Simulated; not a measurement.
## Molecular dynamics of LiNbZnO₄

Input:

```yaml
crystal:
  lattice:
    - [6.171852, 0.0, 0.0]
    - [0.0, 6.171852, 0.0]
    - [0.0, 0.0, 8.505393]
  atoms:
    - { symbol: Li, position: [0.2057224, -0.00661186, 0.28316222] }
    - { symbol: Li, position: [-0.06050349, 0.25091438, 0.00573255] }
    - { symbol: Li, position: [-0.03654925, 0.79138011, 0.47765083] }
    - { symbol: Li, position: [0.7638985, -0.00432499, 0.7422643] }
    - { symbol: Nb, position: [0.75150383, 0.52331644, 0.75337009] }
    - { symbol: Nb, position: [0.26484212, 0.50513338, 0.24030829] }
    - { symbol: Nb, position: [0.51122416, 0.77242443, 0.5088542] }
    - { symbol: Nb, position: [0.49524081, 0.19768538, -0.0085016] }
    - { symbol: Zn, position: [0.24066864, 0.24356313, 0.61808661] }
    - { symbol: Zn, position: [0.2231105, 0.76454407, 0.89220616] }
    - { symbol: Zn, position: [0.74698997, 0.73134627, 0.11872038] }
    - { symbol: Zn, position: [0.78824758, 0.26172147, 0.39577902] }
    - { symbol: O, position: [0.29191698, 0.50296706, 0.47688807] }
    - { symbol: O, position: [0.49518674, 0.7618981, 0.73704499] }
    - { symbol: O, position: [0.53165091, 0.28819119, 0.22171694] }
    - { symbol: O, position: [0.77192453, 0.53196354, 0.528995] }
    - { symbol: O, position: [0.69775461, 0.44644198, 0.97291908] }
    - { symbol: O, position: [-0.00835185, 0.69814631, 0.24105782] }
    - { symbol: O, position: [0.47472831, 0.76009525, 0.271914] }
    - { symbol: O, position: [0.52925394, 0.23614278, 0.73665462] }
    - { symbol: O, position: [0.24308465, 0.04998365, 1.01206403] }
    - { symbol: O, position: [0.9874882, 0.32515775, 0.71841655] }
    - { symbol: O, position: [0.70954071, -0.00408081, 0.01011202] }
    - { symbol: O, position: [0.24563706, 0.98980425, 0.50261484] }
    - { symbol: O, position: [0.94901315, 0.76907402, 0.77143853] }
    - { symbol: O, position: [0.74348722, 0.97789974, 0.46476947] }
    - { symbol: O, position: [0.04120113, 0.21358434, 0.24907619] }
    - { symbol: O, position: [0.22331582, 0.44269146, 0.01384519] }
basis:
  ecutwfc: 420.0
kpoints:
  mp_grid: { grid: [2, 2, 2] }
hamiltonian:
  xc: pbe
  dispersion: d3bj
scf:
  occupations: { method: fermi_dirac, width: 0.05 }
  lower_state_search: "off"
md:
  timestep: 1.5
  n_steps: 210
  ensemble: nvt_langevin
  temperature: 1950.0
  initial_velocities: maxwell_boltzmann
  seed: 309771
  friction: 0.01
```

Run as:

```bash
$ dft run input.yaml --threads 2 --pin off --max-ram 5120MiB --backend cpu --events-out ev --progress --plain --runs-dir out
```

It goes on from the last frame of an earlier run, with new velocities.

Output, in part (step lines):

```
md step     0: t =     0.00 fs  T =  1880.4 K  F+E_penalty+E_count = -41406.61521240 eV  E_kin = 6.805539 eV  (11 SCF iters)
[... lines left out ...]
```

The steps, from the saved trajectory:

| time (fs) | T (K) | potential energy less start (eV) |
| --- | --- | --- |
| 0.0 | 1880 | 0.000 |
| 10.5 | 2083 | -0.601 |
| 21.0 | 1080 | 0.914 |
| 31.5 | 1774 | -0.352 |
| 42.0 | 1825 | -0.570 |
| 52.5 | 1654 | -0.398 |
| 63.0 | 1388 | 1.208 |
| 73.5 | 1385 | 2.073 |
| 84.0 | 1501 | 2.051 |
| 94.5 | 1960 | 1.212 |
| 105.0 | 1661 | 1.711 |
| 115.5 | 1733 | 1.428 |
| 126.0 | 2015 | 0.726 |
| 136.5 | 1927 | 0.705 |
| 147.0 | 1608 | 1.219 |
| 157.5 | 1913 | 0.603 |
| 168.0 | 1561 | 1.559 |
| 178.5 | 1524 | 0.728 |
| 189.0 | 1769 | 0.347 |
| 199.5 | 1775 | -0.112 |
| 210.0 | 1514 | 0.846 |
| 220.5 | 1691 | 0.010 |
| 231.0 | 1773 | 0.018 |
| 241.5 | 1522 | 0.808 |
| 252.0 | 1708 | -0.384 |
| 262.5 | 1845 | -0.572 |
| 273.0 | 1582 | 0.219 |
| 283.5 | 1873 | -0.508 |
| 294.0 | 2191 | -1.387 |
| 304.5 | 1605 | -0.244 |
| 315.0 | 1330 | 1.498 |

All steps were run. The mean temperature of the second half is 14 % below the set value. A run of 0.32 ps of so small a system gives no equilibrium averages.

Mean squared displacements from the first frame to the last, about the centre of mass: Li 0.49 Å², Nb 0.08 Å², Zn 0.17 Å², O 0.20 Å².

Last frame:

```xyz
28
Lattice="6.1719 0.0000 0.0000 0.0000 6.1719 0.0000 0.0000 0.0000 8.5054" Properties=species:S:1:pos:R:3
Li 1.533 0.021 1.937
Li 0.168 1.677 0.242
Li 0.366 4.650 4.358
Li 4.704 0.102 6.294
Nb 4.530 3.121 6.486
Nb 1.096 3.270 1.964
Nb 3.224 4.839 4.079
Nb 2.805 1.070 -0.328
Zn 0.961 1.531 5.045
Zn 1.531 4.377 7.261
Zn 4.456 4.713 0.718
Zn 4.298 1.675 2.913
O 1.778 3.245 4.010
O 2.860 4.493 6.053
O 2.823 1.478 1.772
O 4.259 3.343 4.523
O 4.584 3.025 8.380
O -0.432 4.297 2.160
O 2.805 4.485 2.153
O 3.047 1.697 6.554
O 1.339 0.001 8.289
O 5.798 1.803 6.306
O 4.175 -0.155 -0.513
O 1.662 6.122 4.296
O 5.967 4.490 6.625
O 4.016 6.437 4.492
O -0.246 1.717 2.240
O 1.323 2.875 0.105
```

The run took 31 min on 2 threads of Arm Neoverse V2, on a shared host, peak memory 1.1 GiB.
